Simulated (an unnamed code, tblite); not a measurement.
**The cluster C₃B₂: which spin state is lowest**

Is the singlet the ground state of the cluster C₃B₂? Other spin states are computed and compared level by level.

Computed with the unnamed code, Gaussian basis. Level: as each input shows.

The runs, in order: triplet, relaxed (GFN1-xTB, GFN2-xTB, PBE0-D4/def2-TZVP, PBE-D4/def2-TZVP, r2SCAN-D4/def2-TZVP, r2SCANh-D4/def2-TZVP, B97M-V/def2-TZVP, LDA/def2-TZVP, ωB97X-V/def2-TZVP, BLYP-D4/def2-TZVP, PBE-QIDH/def2-TZVP, B2PLYP/def2-TZVP, r2SCAN0-D4/def2-TZVP, CAM-B3LYP-D4/def2-TZVP, HSE06-D4/def2-TZVP, ωB97M-V/def2-TZVP, B3LYP-D4/def2-TZVP, LC-ωPBE(0.10)/def2-TZVP, LC-ωPBE(0.15)/def2-TZVP, LC-ωPBE(0.20)/def2-TZVP, LC-ωPBE(0.30)/def2-TZVP, CCSD(T)/def2-TZVPP, MP2/def2-TZVP, RPA/def2-TZVP, MP2/def2-QZVPP); quintet, relaxed (GFN1-xTB, GFN2-xTB, PBE0-D4/def2-TZVP, PBE-D4/def2-TZVP, r2SCAN-D4/def2-TZVP, r2SCANh-D4/def2-TZVP, B97M-V/def2-TZVP, LDA/def2-TZVP, ωB97X-V/def2-TZVP, BLYP-D4/def2-TZVP, PBE-QIDH/def2-TZVP, B2PLYP/def2-TZVP, r2SCAN0-D4/def2-TZVP, CAM-B3LYP-D4/def2-TZVP, HSE06-D4/def2-TZVP, ωB97M-V/def2-TZVP, B3LYP-D4/def2-TZVP, LC-ωPBE(0.10)/def2-TZVP, LC-ωPBE(0.15)/def2-TZVP, LC-ωPBE(0.20)/def2-TZVP, LC-ωPBE(0.30)/def2-TZVP, CCSD(T)/def2-TZVPP, MP2/def2-TZVP, RPA/def2-TZVP, MP2/def2-QZVPP); broken-symmetry singlet, at the geometry of the singlet (PBE0-D4/def2-TZVP, PBE-D4/def2-TZVP, r2SCAN-D4/def2-TZVP); the singlet's energies come from earlier runs.

1 further run of the same task is left out (it didn't finish).

## Step 1: The geometry

The singlet was relaxed beforehand with r2SCAN-D4/def2-SVP. At that level it is the lowest of the isomers that a small search found.

5 atoms, charge 0, spin multiplicity 1.

Atoms are counted from 1 here; the program's logs count them from 0.

Bond lengths: B1–B2 1.701 Å, B1–C4 1.412 Å, B1–C5 1.652 Å, B2–C3 1.412 Å, B2–C5 1.652 Å, C3–C5 1.371 Å, C4–C5 1.371 Å. Angles: B2–B1–C4 111.4°, B2–B1–C5 59.0°, C4–B1–C5 52.4°, B1–B2–C3 111.4°, B1–B2–C5 59.0°, C3–B2–C5 52.4°, B2–C3–C5 72.8°, B1–C4–C5 72.8°, B1–C5–B2 62.0°, B1–C5–C3 116.7°, B1–C5–C4 54.7°, B2–C5–C3 54.7°, B2–C5–C4 116.7°, C3–C5–C4 171.5°.

## Step 2: Relaxing the triplet

Input file in.yaml:

```yaml
crystal:
  periodic: [false, false, false]
  atoms:
    - {symbol: B, position_ang: [0.250085, -1.146106, -0.039326]}
    - {symbol: B, position_ang: [1.129858, 0.309580, -0.072818]}
    - {symbol: C, position_ang: [0.275851, 1.430878, 0.009623]}
    - {symbol: C, position_ang: [-1.138016, -0.908235, 0.060446]}
    - {symbol: C, position_ang: [-0.517777, 0.313882, 0.042075]}
basis:
  gaussian: {orbitals: def2-SVP}
magnetization: {spin_polarized: true, initial_magnetization: 2}
hamiltonian: {xc: r2scan, dispersion: d4}
scf: {omitted_lower_state_checks: [starts]}
output: {orbitals: {seedname: orbitals}}
relax: {f_tol: 0.02, max_steps: 100}
```

The run is started by

```console
dft run in.yaml --threads 2 --pin off --events-out ev --progress --plain --max-ram 4352MiB
```

Log, cut to the lines that bear on the results:

```text
Functional definition: r2SCAN
  name "r2SCAN"
  cite "Furness, Kaplan, Ning, Perdew & Sun, J. Phys. Chem. Lett. 11, 8208 (2020) doi:10.1021/acs.jpclett.0c02405"
  cite "Furness, Kaplan, Ning, Perdew & Sun, J. Phys. Chem. Lett. 11, 9248 (2020) doi:10.1021/acs.jpclett.0c03077"
  parent r2scan
[...]
782 factors; their error is unknown
[...]
mean field -4447.28995368 eV, -163.4348913164 hartree, gradient 7.7e-6 eV, S^2 2.023143; 0 other end points of the search recorded, 0 dependent functions left out
[...]
reference -4447.28996260 eV, -163.4348916441 hartree; 15, 13 occupied and 55, 57 virtual orbitals, 782 factors
[...]
reference -4447.73650062 eV, -163.4513016136 hartree; 15, 13 occupied and 55, 57 virtual orbitals, 782 factors
Total energy: -4447.76061025 eV, -163.4521876261 hartree
Atom 0 at     0.283822    -1.117099    -0.044124 Å, force     0.005075     0.007732    -0.011641 eV/Å
Atom 1 at     1.119628     0.266142    -0.077483 Å, force    -0.002919    -0.009063     0.011489 eV/Å
Atom 2 at     0.268333     1.495295     0.014846 Å, force    -0.002739    -0.005748    -0.008617 eV/Å
Atom 3 at    -1.198478    -0.931295     0.066889 Å, force     0.004771     0.004606     0.004114 eV/Å
Atom 4 at    -0.473304     0.286956     0.039871 Å, force    -0.004188     0.002472     0.004656 eV/Å
Dipole moment:     0.398922    -0.241909    -0.035928 e Å
Checks for a lower state left out: starts
```

Run time: 30 s. Hardware: 2 threads of Arm Neoverse V1, shared host.

The steps of the relaxation:

```
step  energy from step 1 (eV)  largest force component (eV/Å)
   1                   0.0000                          3.6469
   2                  -0.3101                          1.9210
   3                  -0.4277                          0.4658
   4                  -0.4436                          0.2207
   5                  -0.4464                          0.0586
   6                  -0.4465                          0.0116
```

Close pairs (by a distance rule), those that changed most:

```
 bond  before (Å)  after (Å)  change (Å)
B1–C4       1.412      1.498      +0.086
B2–C3       1.412      1.498      +0.086
B1–B2       1.701      1.616      -0.085
B2–C5       1.652      1.597      -0.054
B1–C5       1.652      1.597      -0.054
C3–C5       1.371      1.418      +0.047
C4–C5       1.371      1.418      +0.047
```

## Step 3: Triplet, first pass, PBE0-D4/def2-SVP

start.molden holds the orbitals of an earlier run on this state, given as this run's starting guess.

Input file in.yaml:

```yaml
crystal:
  periodic: [false, false, false]
  atoms:
    - {symbol: B, position_ang: [0.283822, -1.117099, -0.044124]}
    - {symbol: B, position_ang: [1.119628, 0.266142, -0.077483]}
    - {symbol: C, position_ang: [0.268333, 1.495295, 0.014846]}
    - {symbol: C, position_ang: [-1.198478, -0.931295, 0.066889]}
    - {symbol: C, position_ang: [-0.473304, 0.286956, 0.039871]}
basis:
  gaussian: {orbitals: def2-SVP, initial_orbitals: start.molden}
magnetization: {spin_polarized: true, initial_magnetization: 2}
hamiltonian: {xc: pbe0, dispersion: d4}
output: {orbitals: {seedname: orbitals}}
```

The command is unchanged.

Log, cut to the lines that bear on the results:

```text
Functional definition: PBE0
  name "PBE0"
  cite "Adamo & Barone, J. Chem. Phys. 110, 6158 (1999) doi:10.1063/1.478522"
  cite "Perdew, Burke & Ernzerhof, Phys. Rev. Lett. 77, 3865 (1996) doi:10.1103/PhysRevLett.77.3865"
  parent pbe
[...]
728 factors; integrals over basis functions are off by at most 9.9e-4 eV
[...]
mean field -4444.59457509 eV, -163.3358379800 hartree, gradient 1.2e-5 eV, S^2 2.022918; 5 other end points of the search recorded, 0 dependent functions left out
reference -4444.59459530 eV, -163.3358387228 hartree; 15, 13 occupied and 55, 57 virtual orbitals, 728 factors
Total energy: -4444.68792731 eV, -163.3392686108 hartree
```

Wall time 3.2 s (2 threads of Arm Neoverse V1, shared host).

Report: HOMO -6.87 eV, LUMO -4.53 eV (over both spins); ⟨S²⟩ 2.023 (pure: 2.00).

## Step 4: Triplet, GFN1-xTB

Tight binding, by tblite at 300 K electronic temperature and without a spin-polarisation term:

```python
tblite.interface.Calculator('GFN1-xTB', numbers, positions, charge=0, uhf=2).singlepoint()
```

Energy -238.5143 eV.

## Step 5: Triplet, GFN2-xTB

Tight binding, by tblite at 300 K electronic temperature and without a spin-polarisation term:

```python
tblite.interface.Calculator('GFN2-xTB', numbers, positions, charge=0, uhf=2).singlepoint()
```

Energy -230.0676 eV.

## Step 6: Triplet, PBE0-D4/def2-TZVP

Changes to in.yaml since step 3:

```diff
@@ -9,5 +9,6 @@
 basis:
-  gaussian: {orbitals: def2-SVP, initial_orbitals: start.molden}
+  gaussian: {orbitals: def2-TZVP, initial_orbitals: start.molden}
 magnetization: {spin_polarized: true, initial_magnetization: 2}
 hamiltonian: {xc: pbe0, dispersion: d4}
+scf: {omitted_lower_state_checks: [starts]}
 output: {orbitals: {seedname: orbitals}}
```

Same command.

Log, cut to the lines that bear on the results:

```text
Functional definition: PBE0
  name "PBE0"
  cite "Adamo & Barone, J. Chem. Phys. 110, 6158 (1999) doi:10.1063/1.478522"
  cite "Perdew, Burke & Ernzerhof, Phys. Rev. Lett. 77, 3865 (1996) doi:10.1103/PhysRevLett.77.3865"
  parent pbe
[...]
878 factors; their error is unknown
[...]
mean field -4449.34989855 eV, -163.5105928939 hartree, gradient 1.8e-5 eV, S^2 2.025129; 0 other end points of the search recorded, 0 dependent functions left out
reference -4449.34992730 eV, -163.5105939506 hartree; 15, 13 occupied and 140, 142 virtual orbitals, 878 factors
Total energy: -4449.44325931 eV, -163.5140238386 hartree
Checks for a lower state left out: starts
```

Run time: 5 s. Hardware: 2 threads of Arm Neoverse V1, shared host.

HOMO -6.92 eV, LUMO -4.52 eV (over both spins); ⟨S²⟩ 2.025 (pure: 2.00).

## Step 7: Triplet, PBE-D4/def2-TZVP

Changes to in.yaml since step 6:

```diff
@@ -11,3 +11,3 @@
 magnetization: {spin_polarized: true, initial_magnetization: 2}
-hamiltonian: {xc: pbe0, dispersion: d4}
+hamiltonian: {xc: pbe, dispersion: d4}
 scf: {omitted_lower_state_checks: [starts]}
```

The command is unchanged.

Log, cut to the lines that bear on the results:

```text
Functional definition: PBE
  name "PBE"
  cite "Perdew, Burke & Ernzerhof, Phys. Rev. Lett. 77, 3865 (1996) doi:10.1103/PhysRevLett.77.3865"
  parent pbe
[...]
878 factors; their error is unknown
[...]
mean field -4449.32311735 eV, -163.5096087033 hartree, gradient 2.3e-5 eV, S^2 2.009849; 0 other end points of the search recorded, 0 dependent functions left out
reference -4449.32315560 eV, -163.5096101088 hartree; 15, 13 occupied and 140, 142 virtual orbitals, 878 factors
Total energy: -4449.43633613 eV, -163.5137694167 hartree
Checks for a lower state left out: starts
```

It took 3 s on 2 threads of Arm Neoverse V1, shared host.

HOMO -5.71 eV, LUMO -5.65 eV (over both spins); ⟨S²⟩ 2.010 (pure: 2.00).

## Step 8: Triplet, r2SCAN-D4/def2-TZVP

Changes to in.yaml since step 7:

```diff
@@ -11,3 +11,3 @@
 magnetization: {spin_polarized: true, initial_magnetization: 2}
-hamiltonian: {xc: pbe, dispersion: d4}
+hamiltonian: {xc: r2scan, dispersion: d4}
 scf: {omitted_lower_state_checks: [starts]}
```

Launched as before.

Log, cut to the lines that bear on the results:

```text
Functional definition: r2SCAN
  name "r2SCAN"
  cite "Furness, Kaplan, Ning, Perdew & Sun, J. Phys. Chem. Lett. 11, 8208 (2020) doi:10.1021/acs.jpclett.0c02405"
  cite "Furness, Kaplan, Ning, Perdew & Sun, J. Phys. Chem. Lett. 11, 9248 (2020) doi:10.1021/acs.jpclett.0c03077"
  parent r2scan
[...]
878 factors; their error is unknown
[...]
mean field -4452.64887171 eV, -163.6318279216 hartree, gradient 1.5e-5 eV, S^2 2.027535; 0 other end points of the search recorded, 0 dependent functions left out
reference -4452.64888575 eV, -163.6318284376 hartree; 15, 13 occupied and 140, 142 virtual orbitals, 878 factors
Total energy: -4452.67299538 eV, -163.6327144501 hartree
Checks for a lower state left out: starts
```

Wall time 7 s (2 threads of Arm Neoverse V1, shared host).

Report: HOMO -6.00 eV, LUMO -5.18 eV (over both spins); ⟨S²⟩ 2.028 (pure: 2.00).

## Step 9: Triplet, r2SCANh-D4/def2-TZVP

Changes to in.yaml since step 8:

```diff
@@ -11,3 +11,3 @@
 magnetization: {spin_polarized: true, initial_magnetization: 2}
-hamiltonian: {xc: r2scan, dispersion: d4}
+hamiltonian: {xc: {name: r2SCANh}, dispersion: d4}
 scf: {omitted_lower_state_checks: [starts]}
```

The command is unchanged.

Log, cut to the lines that bear on the results:

```text
Functional definition: r2SCANh
  name "r2SCANh"
  cite "Bursch, Neugebauer, Ehlert & Grimme, J. Chem. Phys. 156, 134105 (2022) doi:10.1063/5.0086040"
  cite "Furness, Kaplan, Ning, Perdew & Sun, J. Phys. Chem. Lett. 11, 8208 (2020) doi:10.1021/acs.jpclett.0c02405"
  cite "Furness, Kaplan, Ning, Perdew & Sun, J. Phys. Chem. Lett. 11, 9248 (2020) doi:10.1021/acs.jpclett.0c03077"
  parent r2scan
[...]
878 factors; their error is unknown
[...]
mean field -4452.33150081 eV, -163.6201647561 hartree, gradient 1.4e-5 eV, S^2 2.033778; 0 other end points of the search recorded, 0 dependent functions left out
reference -4452.33151365 eV, -163.6201652279 hartree; 15, 13 occupied and 140, 142 virtual orbitals, 878 factors
Total energy: -4452.35741053 eV, -163.6211169206 hartree
Checks for a lower state left out: starts
```

Run time: 14 s. Hardware: 2 threads of Arm Neoverse V1, shared host.

Report: HOMO -6.45 eV, LUMO -4.79 eV (over both spins); ⟨S²⟩ 2.034 (pure: 2.00).

## Step 10: Triplet, B97M-V/def2-TZVP

Changes to in.yaml since step 9:

```diff
@@ -11,3 +11,3 @@
 magnetization: {spin_polarized: true, initial_magnetization: 2}
-hamiltonian: {xc: {name: r2SCANh}, dispersion: d4}
+hamiltonian: {xc: {name: B97M-V}}
 scf: {omitted_lower_state_checks: [starts]}
```

Launched as before.

Log, cut to the lines that bear on the results:

```text
Functional definition: B97M-V
  name "B97M-V"
  cite "Mardirossian & Head-Gordon, J. Chem. Phys. 142, 074111 (2015) doi:10.1063/1.4907719"
  cite "Becke, J. Chem. Phys. 107, 8554 (1997) doi:10.1063/1.475007"
  cite "Vydrov & Van Voorhis, J. Chem. Phys. 133, 244103 (2010) doi:10.1063/1.3521275"
  # Of w^i u^j: cxij and so on, Table III.
[...]
  gx(w, u) = cx00 + cx01*u + cx02*u^2 + (cx10 + cx11*u)*w
[...]
      + integral(e_c_pw_mod_opposite_spin*gos(b97_w_opposite, b97_u_opposite)) + vv10(b, c)
[...]
878 factors; their error is unknown
[...]
mean field -4456.42053346 eV, -163.7704339342 hartree, gradient 2.1e-5 eV, S^2 2.020221; 0 other end points of the search recorded, 0 dependent functions left out
reference -4456.42058640 eV, -163.7704358800 hartree; 15, 13 occupied and 140, 142 virtual orbitals, 878 factors
Total energy: -4456.42058640 eV, -163.7704358800 hartree
Checks for a lower state left out: starts
```

Run time: 11 s. Hardware: 2 threads of Arm Neoverse V1, shared host.

From the report: HOMO -5.94 eV, LUMO -5.08 eV (over both spins); ⟨S²⟩ 2.020 (pure: 2.00).

## Step 11: Triplet, LDA/def2-TZVP

Changes to in.yaml since step 10:

```diff
@@ -11,3 +11,3 @@
 magnetization: {spin_polarized: true, initial_magnetization: 2}
-hamiltonian: {xc: {name: B97M-V}}
+hamiltonian: {xc: lda}
 scf: {omitted_lower_state_checks: [starts]}
```

Same command.

Log, cut to the lines that bear on the results:

```text
Functional definition: SPW92
  name "SPW92"
  cite "Dirac, Proc. Camb. Phil. Soc. 26, 376 (1930) doi:10.1017/S0305004100016108"
  cite "Slater, Phys. Rev. 81, 385 (1951) doi:10.1103/PhysRev.81.385"
  cite "Perdew & Wang, Phys. Rev. B 45, 13244 (1992) doi:10.1103/PhysRevB.45.13244"
[...]
878 factors; their error is unknown
[...]
mean field -4411.60129257 eV, -162.1233572113 hartree, gradient 1.6e-5 eV, S^2 2.004765; 0 other end points of the search recorded, 0 dependent functions left out
reference -4411.60132755 eV, -162.1233584968 hartree; 15, 13 occupied and 140, 142 virtual orbitals, 878 factors
Total energy: -4411.60132755 eV, -162.1233584968 hartree
Checks for a lower state left out: starts
```

Wall time 1.3 s (2 threads of Arm Neoverse V1, shared host).

From the report: HOMO -5.78 eV, LUMO -6.06 eV (over both spins; with the spin held, an empty level of the minority spin lies below the top filled one); ⟨S²⟩ 2.005 (pure: 2.00).

## Step 12: Triplet, ωB97X-V/def2-TZVP

Changes to in.yaml since step 11:

```diff
@@ -11,3 +11,3 @@
 magnetization: {spin_polarized: true, initial_magnetization: 2}
-hamiltonian: {xc: lda}
+hamiltonian: {xc: {name: wB97X-V}}
 scf: {omitted_lower_state_checks: [starts]}
```

The command is unchanged.

Log, cut to the lines that bear on the results:

```text
Functional definition: wB97X-V
  name "wB97X-V"
  cite "Mardirossian & Head-Gordon, Phys. Chem. Chem. Phys. 16, 9904 (2014) doi:10.1039/C3CP54374A"
  cite "Becke, J. Chem. Phys. 107, 8554 (1997) doi:10.1063/1.475007"
  cite "Vydrov & Van Voorhis, J. Chem. Phys. 133, 244103 (2010) doi:10.1063/1.3521275"
[...]
      + integral(e_c_pw_opposite_spin*poly(b97_u_opposite, cos0, cos1)) + vv10(b, c)
[...]
878 factors; their error is unknown
209 factors; integrals over basis functions are off by at most 1.3e-5 eV
[...]
mean field -4453.46902430 eV, -163.6619679731 hartree, gradient 1.4e-5 eV, S^2 2.033476; 0 other end points of the search recorded, 0 dependent functions left out
reference -4453.46902299 eV, -163.6619679251 hartree; 15, 13 occupied and 140, 142 virtual orbitals, 878 factors
Total energy: -4453.46902299 eV, -163.6619679251 hartree
Checks for a lower state left out: starts
```

Run time: 23 s. Hardware: 2 threads of Arm Neoverse V1, shared host; peak memory 0.55 GiB.

From the report: HOMO -9.10 eV, LUMO -2.39 eV (over both spins); ⟨S²⟩ 2.033 (pure: 2.00).

## Step 13: Triplet, BLYP-D4/def2-TZVP

Changes to in.yaml since step 12:

```diff
@@ -11,3 +11,3 @@
 magnetization: {spin_polarized: true, initial_magnetization: 2}
-hamiltonian: {xc: {name: wB97X-V}}
+hamiltonian: {xc: {name: BLYP}, dispersion: d4}
 scf: {omitted_lower_state_checks: [starts]}
```

Launched as before.

Log, cut to the lines that bear on the results:

```text
Functional definition: BLYP
  name "BLYP"
  cite "Becke, Phys. Rev. A 38, 3098 (1988) doi:10.1103/PhysRevA.38.3098"
  cite "Lee, Yang & Parr, Phys. Rev. B 37, 785 (1988) doi:10.1103/PhysRevB.37.785"
[...]
878 factors; their error is unknown
[...]
mean field -4453.83592153 eV, -163.6754511977 hartree, gradient 2.0e-5 eV, S^2 2.008953; 0 other end points of the search recorded, 0 dependent functions left out
reference -4453.83622929 eV, -163.6754625078 hartree; 15, 13 occupied and 140, 142 virtual orbitals, 878 factors
Total energy: -4454.09672033 eV, -163.6850353771 hartree
Checks for a lower state left out: starts
```

Wall time 2.9 s (2 threads of Arm Neoverse V1, shared host).

From the report: HOMO -5.57 eV, LUMO -5.47 eV (over both spins); ⟨S²⟩ 2.009 (pure: 2.00).

## Step 14: Triplet, PBE-QIDH/def2-TZVP

Changes to in.yaml since step 13:

```diff
@@ -11,4 +11,3 @@
 magnetization: {spin_polarized: true, initial_magnetization: 2}
-hamiltonian: {xc: {name: BLYP}, dispersion: d4}
+hamiltonian: {xc: {name: PBE-QIDH}}
 scf: {omitted_lower_state_checks: [starts]}
-output: {orbitals: {seedname: orbitals}}
```

Same command.

Log, cut to the lines that bear on the results:

```text
Functional definition: PBE-QIDH
  name "PBE-QIDH"
  cite "Brémond, Sancho-García, Pérez-Jiménez & Adamo, J. Chem. Phys. 141, 031101 (2014) doi:10.1063/1.4890314"
  cite "Perdew, Burke & Ernzerhof, Phys. Rev. Lett. 77, 3865 (1996) doi:10.1103/PhysRevLett.77.3865"
[...]
981 factors; integrals over basis functions are off by at most 9.9e-4 eV
[...]
mean field -4441.81882110 eV, -163.2338309024 hartree, gradient 3.2e-6 eV, S^2 2.072479; 0 other end points of the search recorded, 0 dependent functions left out
5 core orbitals not correlated: weight in the atoms' cores, before any rotation towards them, 1.000 or more for the frozen orbitals, at most 0.000 for the correlated occupied ones
reference -4441.81883286 eV, -163.2338313347 hartree; 10, 8 occupied and 140, 142 virtual orbitals, 981 factors
second order -18.82936714 eV of doubles, -0.00000000 eV of singles
Total energy: -4448.09528858 eV, -163.4644868279 hartree
Checks for a lower state left out: starts
```

Wall time 6.5 s (2 threads of Arm Neoverse V1, shared host).

Report: ⟨S²⟩ 2.072 (pure: 2.00).

## Step 15: Triplet, B2PLYP/def2-TZVP

Changes to in.yaml since step 14:

```diff
@@ -11,3 +11,3 @@
 magnetization: {spin_polarized: true, initial_magnetization: 2}
-hamiltonian: {xc: {name: PBE-QIDH}}
+hamiltonian: {xc: {name: B2PLYP}}
 scf: {omitted_lower_state_checks: [starts]}
```

The command is unchanged.

Log, cut to the lines that bear on the results:

```text
Functional definition: B2PLYP
  name "B2PLYP"
  cite "Grimme, J. Chem. Phys. 124, 034108 (2006) doi:10.1063/1.2148954"
  cite "Becke, Phys. Rev. A 38, 3098 (1988) doi:10.1103/PhysRevA.38.3098"
  cite "Lee, Yang & Parr, Phys. Rev. B 37, 785 (1988) doi:10.1103/PhysRevB.37.785"
[...]
981 factors; integrals over basis functions are off by at most 9.9e-4 eV
[...]
mean field -4445.36872310 eV, -163.3642873949 hartree, gradient 2.2e-6 eV, S^2 2.050848; 0 other end points of the search recorded, 0 dependent functions left out
5 core orbitals not correlated: weight in the atoms' cores, before any rotation towards them, 1.000 or more for the frozen orbitals, at most 0.000 for the correlated occupied ones
reference -4445.36886995 eV, -163.3642927913 hartree; 10, 8 occupied and 140, 142 virtual orbitals, 981 factors
second order -20.81117321 eV of doubles, -0.00000000 eV of singles
Total energy: -4450.98788671 eV, -163.5707878488 hartree
Checks for a lower state left out: starts
```

Wall time 6 s (2 threads of Arm Neoverse V1, shared host).

Report: ⟨S²⟩ 2.051 (pure: 2.00).

## Step 16: Triplet, r2SCAN0-D4/def2-TZVP

Changes to in.yaml since step 15:

```diff
@@ -11,3 +11,4 @@
 magnetization: {spin_polarized: true, initial_magnetization: 2}
-hamiltonian: {xc: {name: B2PLYP}}
+hamiltonian: {xc: {name: r2SCAN0}, dispersion: d4}
 scf: {omitted_lower_state_checks: [starts]}
+output: {orbitals: {seedname: orbitals}}
```

Same command.

Log, cut to the lines that bear on the results:

```text
Functional definition: r2SCAN0
  name "r2SCAN0"
  cite "Bursch, Neugebauer, Ehlert & Grimme, J. Chem. Phys. 156, 134105 (2022) doi:10.1063/5.0086040"
  cite "Furness, Kaplan, Ning, Perdew & Sun, J. Phys. Chem. Lett. 11, 8208 (2020) doi:10.1021/acs.jpclett.0c02405"
  cite "Furness, Kaplan, Ning, Perdew & Sun, J. Phys. Chem. Lett. 11, 9248 (2020) doi:10.1021/acs.jpclett.0c03077"
  parent r2scan
[...]
878 factors; their error is unknown
[...]
mean field -4451.88169057 eV, -163.6036345347 hartree, gradient 1.3e-5 eV, S^2 2.044121; 0 other end points of the search recorded, 0 dependent functions left out
reference -4451.88170161 eV, -163.6036349404 hartree; 15, 13 occupied and 140, 142 virtual orbitals, 878 factors
Total energy: -4451.91062119 eV, -163.6046977152 hartree
Checks for a lower state left out: starts
```

Run time: 14 s. Hardware: 2 threads of Arm Neoverse V1, shared host.

HOMO -7.14 eV, LUMO -4.20 eV (over both spins); ⟨S²⟩ 2.044 (pure: 2.00).

(Continued in part 2 of 4.)
